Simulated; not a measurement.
# MnPt3: how settings move the results, part 4 of 4

The task, for MnPt3: sweep the SCF method.

DFT r2SCAN, scalar-relativistic, plane waves, PAW. Earlier steps stand in the parts before.

## (6) SCF method set to davidson

Contents of input.yaml:

```yaml
crystal:
  lattice:
    - [3.897, 0.0, 0.0]
    - [0.0, 3.897, 0.0]
    - [0.0, 0.0, 3.897]
  atoms:
    - { symbol: Mn, position: [0.0, 0.0, 0.0], spin: 4.44 }
    - { symbol: Pt, position: [0.0, 0.5, 0.5], spin: 0.21 }
    - { symbol: Pt, position: [0.5, 0.0, 0.5], spin: 0.21 }
    - { symbol: Pt, position: [0.5, 0.5, 0.0], spin: 0.21 }
basis:
  ecutwfc: 500
kpoints:
  mp_grid: { grid: [12, 12, 12] }
hamiltonian:
  xc: r2scan
scf:
  occupations: { method: gaussian, width: 0.1 }
  eigensolver: { kind: davidson }
output:
  forces: true
  stress: true
  eigenvalues: true
  populations: true
magnetization:
  spin_polarized: true
```

The run is started by

```console
> dft run input.yaml --threads 1 --pin off --max-ram 2560MiB --backend cpu --events-out ev --progress --plain --runs-dir out
```

The program printed:

```text
Warning: RAYON_NUM_THREADS=1 ignored (pool sized by the plan → 1); use --threads N
Engine: dft, x86_64-unknown-linux-gnu
Pseudopotentials: kind: paw
Pseudopotential: Mn, paw, valence charge 15, recommended cutoff 500 eV (meta_gga), Mn.paw
Pseudopotential: Pt, paw, valence charge 18, recommended cutoff 500 eV (meta_gga), Pt.paw
Functional definition: r2SCAN
  parameter k0 = 0.174
  parameter k1 = 0.065
  parameter a1 = 4.9479
  exchange = r2scan_x(k0 = k0, k1 = k1, a1 = a1)
  correlation = r2scan_c
Crystal: 4 atoms, lattice volume = 59.182 Å³
Basis set: ecut = 500 eV, 1503 PW (Γ), exchange–correlation on 120×120×120 points (64 copies of the dense FFT grid, shifted against one another)
Bands: 45, of which v1, the nominal top of the filled ones, is band 35 counted from 1 (34 counted from 0)
Symmetry: 48 space group operations
Space group: Pm-3m (ITA 221), of the structure as read, at distance tolerance 3.9e-5 Å
Magnetic group: BNS 221.92 (UNI 1594), of the structure as read, at distance tolerance 3.9e-5 Å
k-points: 84 of 1728
Non-local potential: Mn, projectors of the file, l = 0: 3, l = 1: 2, l = 2: 3, l = 3: 1
Non-local potential: Pt, projectors of the file, l = 0: 3, l = 1: 2, l = 2: 2, l = 3: 1
PAW form: soft (Blöchl's): semilocal exchange-correlation on the pseudo side does not see the compensation charge
PAW frozen core: Mn, regenerated for the run's functional (the file was generated under x = pbe(κ = 0.804, μ = 0.2195149727645171), c = pbe(β = 0.06672455060314922))
PAW frozen core: Pt, regenerated for the run's functional (the file was generated under x = pbe(κ = 0.804, μ = 0.2195149727645171), c = pbe(β = 0.06672455060314922))
PAW one-centre angular grid: Mn, 590 points (default); XC on 160 Gauss nodes
PAW one-centre angular grid: Pt, 590 points (default); XC on 160 Gauss nodes
Initial density: superposition of atomic densities (chi_scale 0.1, normalization cell, long waves kept (reshape's long-wave potential 0.00 eV rms))
Starting moments: Σ|m| = 5.07 μB on 4 of 4 sites
Initial wavefunctions: pseudopotential atomic-orbital guess
Functional: x = r2scan, c = r2scan; τ floored in thin density (d = 2e-4 eV/Å³)
iter 1 solved again at ethr=1.92e-2 eV; its pass at ethr=1.00e-1 eV (dr2=1.32e1 eV) is discarded
SCF iter   1: F=—  HF=-41519.202636 eV  |F-HF|=—  |Δ(HF+E_count)|=         —  Δρ=8.03e-2 (↑8.03e-2 ↓7.86e-2)  dr2=1.90e1  dr2_τ=1.42e-1  dr2_m=6.03e-2  M=4.507 μB ∫|m|=4.636 μB  β_m=1.00  ethr=1.92e-2  ⟨swp⟩=3.2  Hψ=39625  notcnv=0
Mixer restart at iter 1: flushing history
eigensolver tolerance schedule calibrated: the retry pair's looser diagonalisation under-reported the residual by θ = 0.30 (0.42/decade); ethr = c·dr2/N_el runs at the constant in force after the calibration composes with the one it found (an armed cap, an earlier calibration), c = 5.7e-3
preconditioner: auto → Kerker (q_TF=auto, 2.799 Å⁻¹)  [metal: Δε(μ)=0.007 eV  Ē_g=9.757 eV  σ=0.100 eV  W_gap=0.04  n_scr=26 (ndim 8)  ℏωp=29.4 eV  f_vac=0.000  D(μ)=1.83/eV (n_scr^D=18)]
spin=Collinear: Kerker preconditioning applied to the charge; magnetization (m = ρ↑ − ρ↓) channel mixes plain (no charge-response kernel on spin).
SCF iter   2: F=—  HF=-41516.413087 eV  |F-HF|=—  |Δ(HF+E_count)|=    2.79e0  Δρ=3.43e-2 (↑3.28e-2 ↓3.43e-2)  dr2=4.06e0  dr2_τ=7.37e-2  dr2_m=6.27e-3  M=4.418 μB ∫|m|=4.733 μB  β_m=1.00  ethr=1.55e-3  ⟨swp⟩=4.5  Hψ=22011  notcnv=0  defer=20  κ⁻¹=1.0e0(r=1)
SCF iter   3: F=—  HF=-41516.544988 eV  |F-HF|=—  |Δ(HF+E_count)|=   1.32e-1  Δρ=1.92e-2 (↑1.69e-2 ↓1.92e-2)  dr2=1.28e0  dr2_τ=1.31e-2  dr2_m=3.13e-3  M=4.419 μB ∫|m|=4.819 μB  β_m=1.00  ethr=3.33e-4  ⟨swp⟩=4.4  Hψ=22439  notcnv=0  defer=18  κ⁻¹=4.0e-2(r=2)
SCF iter   4: F=—  HF=-41516.397955 eV  |F-HF|=—  |Δ(HF+E_count)|=   1.47e-1  Δρ=1.00e-2 (↑9.35e-3 ↓1.00e-2)  dr2=2.62e-1  dr2_τ=4.47e-3  dr2_m=4.39e-4  M=4.454 μB ∫|m|=4.873 μB  β_m=1.00  ethr=1.05e-4  ⟨swp⟩=4.1  Hψ=22960  notcnv=0  defer=9  κ⁻¹=5.6e-3(r=3)
SCF iter   5: F=—  HF=-41516.302143 eV  |F-HF|=—  |Δ(HF+E_count)|=         —  Δρ=9.60e-3 (↑8.05e-3 ↓9.60e-3)  dr2=1.30e-1  dr2_τ=1.73e-3  dr2_m=1.97e-3  M=4.559 μB ∫|m|=4.957 μB  β_m=1.00  ethr=2.15e-5  ⟨swp⟩=4.1  Hψ=25364  notcnv=0  defer=10
Mixer restart at iter 5: flushing history
SCF iter   6: F=—  HF=-41516.356330 eV  |F-HF|=—  |Δ(HF+E_count)|=   5.42e-2  Δρ=6.80e-3 (↑6.19e-3 ↓6.80e-3)  dr2=7.78e-2  dr2_τ=1.12e-3  dr2_m=2.32e-4  M=4.571 μB ∫|m|=4.973 μB  β_m=1.00  ethr=1.07e-5  ⟨swp⟩=3.1  Hψ=19972  notcnv=0  defer=3  κ⁻¹=1.0e0(r=1)
SCF iter   7: F=—  HF=-41516.423447 eV  |F-HF|=—  |Δ(HF+E_count)|=   6.71e-2  Δρ=2.17e-3 (↑1.78e-3 ↓2.17e-3)  dr2=1.06e-2  dr2_τ=8.53e-5  dr2_m=1.34e-4  M=4.581 μB ∫|m|=4.981 μB  β_m=1.00  ethr=6.38e-6  ⟨swp⟩=4.0  Hψ=23263  notcnv=0  defer=1  κ⁻¹=3.4e-2(r=2)
SCF iter   8: F=—  HF=-41516.424397 eV  |F-HF|=—  |Δ(HF+E_count)|=   9.50e-4  Δρ=1.43e-3 (↑1.32e-3 ↓1.43e-3)  dr2=3.71e-3  dr2_τ=5.39e-5  dr2_m=1.22e-4  M=4.561 μB ∫|m|=4.957 μB  β_m=1.00  ethr=8.70e-7  ⟨swp⟩=4.0  Hψ=20580  notcnv=0  κ⁻¹=1.3e-2(r=3)
SCF iter   9: F=—  HF=-41516.424175 eV  |F-HF|=—  |Δ(HF+E_count)|=   2.22e-4  Δρ=4.06e-4 (↑4.06e-4 ↓3.80e-4)  dr2=2.20e-4  dr2_τ=4.48e-6  dr2_m=3.84e-6  M=4.522 μB ∫|m|=4.914 μB  β_m=1.00  ethr=3.05e-7  ⟨swp⟩=4.0  Hψ=22551  notcnv=0  κ⁻¹=9.0e-4(r=4)
SCF iter  10: F=—  HF=-41516.424222 eV  |F-HF|=—  |Δ(HF+E_count)|=   4.71e-5  Δρ=3.61e-4 (↑3.61e-4 ↓3.60e-4)  dr2=1.24e-4  dr2_τ=5.43e-6  dr2_m=2.22e-5  M=4.527 μB ∫|m|=4.918 μB  β_m=1.00  ethr=1.80e-8  ⟨swp⟩=4.0  Hψ=19611  notcnv=0  κ⁻¹=1.8e-4(r=5)
SCF iter  11: F=—  HF=-41516.424424 eV  |F-HF|=—  |Δ(HF+E_count)|=   2.02e-4  Δρ=2.65e-4 (↑2.65e-4 ↓2.31e-4)  dr2=5.46e-5  dr2_τ=2.83e-6  dr2_m=1.68e-5  M=4.549 μB ∫|m|=4.941 μB  β_m=1.00  ethr=1.02e-8  ⟨swp⟩=4.0  Hψ=22066  notcnv=0  κ⁻¹=6.5e-5(r=6)
SCF iter  12: F=—  HF=-41516.424443 eV  |F-HF|=—  |Δ(HF+E_count)|=   1.93e-5  Δρ=1.04e-4 (↑1.04e-4 ↓8.04e-5)  dr2=1.70e-5  dr2_τ=3.51e-7  dr2_m=1.49e-6  M=4.571 μB ∫|m|=4.965 μB  β_m=1.00  ethr=4.48e-9  ⟨swp⟩=4.5  Hψ=23530  notcnv=0  κ⁻¹=2.1e-5(r=7)
SCF iter  13: F=—  HF=-41516.424426 eV  |F-HF|=—  |Δ(HF+E_count)|=   1.76e-5  Δρ=1.14e-4 (↑1.14e-4 ↓9.22e-5)  dr2=1.19e-5  dr2_τ=5.49e-7  dr2_m=3.85e-6  M=4.567 μB ∫|m|=4.962 μB  β_m=1.00  ethr=1.40e-9  ⟨swp⟩=3.5  Hψ=19024  notcnv=0  κ⁻¹=3.9e-6(r=8)
SCF iter  14: F=—  HF=-41516.424461 eV  |F-HF|=—  |Δ(HF+E_count)|=   3.55e-5  Δρ=6.82e-5 (↑6.82e-5 ↓4.80e-5)  dr2=3.29e-6  dr2_τ=1.23e-7  dr2_m=9.85e-7  M=4.549 μB ∫|m|=4.943 μB  β_m=1.00  ethr=9.76e-10  ⟨swp⟩=4.7  Hψ=24775  notcnv=0  κ⁻¹=1.7e-6(r=8)
SCF iter  15: F=—  HF=-41516.424443 eV  |F-HF|=—  |Δ(HF+E_count)|=   1.80e-5  Δρ=6.18e-5 (↑5.59e-5 ↓6.18e-5)  dr2=5.30e-7  dr2_τ=2.07e-7  dr2_m=1.61e-6  M=4.538 μB ∫|m|=4.931 μB  β_m=1.00  ethr=2.70e-10  ⟨swp⟩=5.0  Hψ=25853  notcnv=0  κ⁻¹=1.7e-5(r=8)
SCF iter  16: F=—  HF=-41516.424451 eV  |F-HF|=—  |Δ(HF+E_count)|=   7.56e-6  Δρ=4.70e-5 (↑4.04e-5 ↓4.70e-5)  dr2=1.73e-7  dr2_τ=1.25e-7  dr2_m=9.29e-7  M=4.543 μB ∫|m|=4.936 μB  β_m=1.00  ethr=4.35e-11  ⟨swp⟩=5.0  Hψ=25486  notcnv=0  κ⁻¹=1.2e-5(r=8)
SCF iter  17: F=—  HF=-41516.424458 eV  |F-HF|=—  |Δ(HF+E_count)|=   6.94e-6  Δρ=1.08e-5 (↑1.08e-5 ↓7.66e-6)  dr2=3.54e-8  dr2_τ=4.30e-9  dr2_m=2.89e-8  M=4.553 μB ∫|m|=4.946 μB  β_m=1.00  ethr=1.42e-11  ⟨swp⟩=5.6  Hψ=29385  notcnv=0  κ⁻¹=7.2e-5(r=8)
SCF iter  18: F=—  HF=-41516.424458 eV  |F-HF|=—  |Δ(HF+E_count)|=   1.17e-7  Δρ=4.56e-6 (↑4.56e-6 ↓3.95e-6)  dr2=6.36e-9  dr2_τ=1.10e-9  dr2_m=6.00e-9  M=4.553 μB ∫|m|=4.946 μB  β_m=1.00  ethr=2.90e-12  ⟨swp⟩=4.0  Hψ=22232  notcnv=0  κ⁻¹=3.2e-5(r=8)
SCF iter  19: F=-41516.424458 eV  HF=-41516.424458 eV  |F-HF|=8.50e-8  |Δ(HF+E_count)|=   4.66e-8  Δρ=7.87e-6 (↑7.05e-6 ↓7.87e-6)  dr2=3.81e-9  dr2_τ=3.89e-9  dr2_m=2.92e-8  M=4.552 μB ∫|m|=4.946 μB  ethr=2.60e-12 (applied; sched 1.00e-12)  ⟨swp⟩=4.0  Hψ=22680  notcnv=0
SCF 1 converged in 19 iterations: F = -41516.424458 eV  dr2 = 3.81e-9
  Residual-converged pass: ⟨swp⟩=1.0  Hψ=7561  notcnv=0  max |occ|·‖R‖ = 5.6e-6 eV (tolerance 6.7e-6 eV)  dr2=3.81e-9  dr2_τ=3.89e-9  dr2_m=2.92e-8  dr2_onsite=1.76e-8  max |Δocc| = 4.9e-13
the search or the solves at the SCF's close seem to have found levels that the self-consistency loop had missed (the run counts 1). By its estimate they hold under 1e-12 electrons; where the run keeps them, the occupations were computed again with them
this state was not tested for a lower state beside it, because the mixer in use, unlike msr1, does not test its closes by its own steps (another_mixer; see scf.mixing.algorithm and scf.lower_state_search)
SCF converged after 19 iterations
Magnetization: 4.5523 μB (36.7761 up, 32.2239 down)
Absolute magnetization: 4.9494 μB (∫|ρ↑−ρ↓|, with the PAW one-centre terms)
Spin contamination: 0.2745 ħ² per cell (⟨S²⟩ above its minimum at these occupations)
Per-site moments (μB) at R_I (Å): [(4.03888912135866, 1.1366829895921402), (0.19419760895789162, 1.1366829895921402), (0.19419760895789095, 1.1366829895921402), (0.19419760895789207, 1.1366829895921402)]
Free energy (F): -41516.424458 eV
Harris-Foulkes:  -41516.424458 eV  (|F-HF|=8.50e-8)
Internal energy: -41516.409287 eV  (E = F + TS)
E sigma→0 (E₀):  -41516.416872 eV
Entropy (-TS):   -0.015171 eV (-3.793 meV/atom)
Fermi energy:    21.323118 eV
--- Per-component energies (eV) ---
  E_band       = -699.722565
  E_kinetic    = 2216.667639
  E_local      = -6265.680557  (includes V_loc(G=0)·N_el)
  E_nonlocal   = 854.932463
  E_hartree    = 2404.710611
  E_xc         = -860.868482
  E_vxc        = -1175.749392  (∫ρ·V_xc dr)
  E_paw        = -29754.862100  (= ΣΔE_a)
  E_vpaw       = -1215.522981  (= ΣTr[D̂ρ^β])
  E_aug_tail   = 0.000481  (compensation charges beyond the density's cutoff)
  E_vtau       = 76.209040  (kinetic-family band-sum trace: ∫τ·v_τ [+ j·A + Jᵃ·Aᵃ] dr)
  E_ewald      = -10110.331814
  E_core_change = -0.977526  (= ΣΔE_core)
  E_smearing   = -0.015171  (= −TS)
  E_closure    = -0.000000  (closes the sum)
  Σ components = -41516.424458   (vs F -41516.424458, Δ=0.00e0)
--- Forces (eV/Å), atoms counted from 1 ---
  atom   1  Mn    -0.00000000     0.00000000     0.00000000
  atom   2  Pt     0.00000000     0.00000000    -0.00000000
  atom   3  Pt     0.00000000    -0.00000000    -0.00000000
  atom   4  Pt     0.00000000    -0.00000000     0.00000000
  max |Σ_I F_I| component: 2.31e-28 eV/Å
--- Stress (GPa, compression-positive) ---
        2.125672      -0.000000       0.000000
        0.000000       2.125672       0.000000
        0.000000       0.000000       2.125672
  P = ⅓ Tr σ = 2.1257 GPa (21.257 kbar)
--- Band table (eV; the first three rows and the last of 168) ---
  k-point 0 ↑: bands = ["-79.2543", "-79.2128", "-79.2128", "-63.4373", "-33.0831", "-33.0831", "-33.0831", "-32.8198", "-32.8198", "-32.8198", "-32.7149", "-32.7149", "-32.7149", "-30.9071", "-30.9071", "-30.9071", "11.2838", "14.1037", "14.6259", "14.6259", "14.8436", "14.8436", "14.8436", "17.6479", "17.6479", "17.6479", "19.3004", "19.3004", "20.6680", "20.6680", "20.7376", "20.7376", "20.7376", "21.3415", "21.8637", "21.8637", "21.8637", "23.2582", "23.2582", "23.2582", "30.1138", "30.1138", "31.9357", "32.9427", "32.9427"]
  k-point 1 ↑: bands = ["-79.2537", "-79.2135", "-79.2128", "-63.4373", "-33.0796", "-33.0796", "-33.0771", "-32.8207", "-32.8207", "-32.8200", "-32.7212", "-32.7174", "-32.7174", "-30.9078", "-30.9074", "-30.9074", "11.3784", "14.1648", "14.6572", "14.6990", "14.8787", "14.8994", "14.8994", "17.5949", "17.6878", "17.6878", "19.2513", "19.3167", "20.5040", "20.5040", "20.5747", "20.6398", "20.7351", "21.2589", "21.4844", "21.4844", "21.8639", "22.7911", "23.8242", "23.8242", "30.0636", "30.3129", "32.0664", "32.9965", "32.9965"]
  k-point 2 ↑: bands = ["-79.2519", "-79.2153", "-79.2128", "-63.4373", "-33.0693", "-33.0693", "-33.0594", "-32.8239", "-32.8239", "-32.8207", "-32.7397", "-32.7241", "-32.7241", "-30.9097", "-30.9082", "-30.9082", "11.6572", "14.3390", "14.7432", "14.9112", "14.9818", "15.0657", "15.0657", "17.4432", "17.8071", "17.8071", "19.1102", "19.3632", "19.8640", "19.8640", "20.3080", "20.5445", "20.7285", "20.9788", "20.9788", "21.0332", "21.7133", "21.8646", "24.8504", "24.8504", "29.9240", "30.2358", "32.8862", "32.8862", "33.0841"]
  k-point 83 ↓: bands = ["-79.0549", "-79.0549", "-79.0549", "-57.7553", "-33.0109", "-32.7984", "-32.7984", "-32.7984", "-32.5384", "-32.5384", "-32.4748", "-32.4748", "-32.4748", "-25.2594", "-25.2594", "-25.2594", "14.4348", "14.4348", "14.4348", "14.5228", "17.4592", "17.4592", "17.4592", "18.4331", "18.4331", "18.4331", "19.2718", "19.2718", "20.9737", "20.9737", "20.9737", "21.0437", "21.7116", "21.7116", "21.7116", "23.9367", "23.9367", "23.9367", "24.5451", "24.5451", "27.8635", "27.8635", "27.8635", "30.5748", "36.8756"]
--- Löwdin populations: 4 sites ---
  site symbol       q [e]    m [muB]
     0     Mn     14.3469     4.1214
     1     Pt     18.0031     0.1815
     2     Pt     18.0031     0.1815
     3     Pt     18.0031     0.1815
  spilling = 0.009332 (of n_electrons = 69.000000)
```

Run time: 58 s. Hardware: 1 thread of AMD EPYC 9R45 (Zen 5), shared host; peak memory 0.77 GiB.

This run gives -10379.1042 eV/atom at zero smearing, pressure 2.13 GPa and no gap on the mesh. Site moments in spheres: Mn +4.04, Pt +0.19 (×3) μB; cell moment 4.55 μB. The log warns that the state wasn't tested for a lower one.

## (7) The sweep of the SCF method side by side

Broyden and MSR1 are mixers and start from plain atomic densities here; direct minimisation and the Davidson eigensolver start from the program's default start, so the two pairs are not like for like.

| SCF method | converged | SCF cycles | energy above the lowest (meV/atom) | CPU time |
| --- | --- | --- | --- | --- |
| broyden | yes | 17 | 0.00 | 37 s |
| msr1 | yes | 15 | 0.00 | 32 s |
| direct-min | yes | 12 | 0.00 | 2.9 min |
| davidson | yes | 19 | 0.00 | 58 s |

The times were taken beside other jobs on the same host; read them as orders of magnitude.

Residual dr2 (eV) at cycles 1, 3, 5 and 9:

| SCF method | 1 | 3 | 5 | 9 |
| --- | --- | --- | --- | --- |
| broyden | 1.2e+01 | 4.2e-01 | 2.9e-02 | 3.9e-04 |
| msr1 | 1.2e+01 | 3.9e-01 | 9.5e-03 | 3.4e-05 |
| direct-min | 1.9e+01 | 1.3e+00 | 1.3e-01 | 2.0e-05 |
| davidson | 1.9e+01 | 1.3e+00 | 1.3e-01 | 2.2e-04 |

## (8) What came out

What follows sums up all 4 parts.

| quantity | value |
| --- | --- |
| fewest cycles, SCF method | 12 with direct-min |

Cycles by SCF method: 12 for direct-min, up to 19 for davidson. Cycles differ in cost: the least time, 32 s, goes to msr1, and the two pairs had different starts. All converged runs end on the same energy: here the setting changes the path, not the answer. The magnetic state reached may not be the lowest one. The runs treat Pt without spin-orbit coupling.
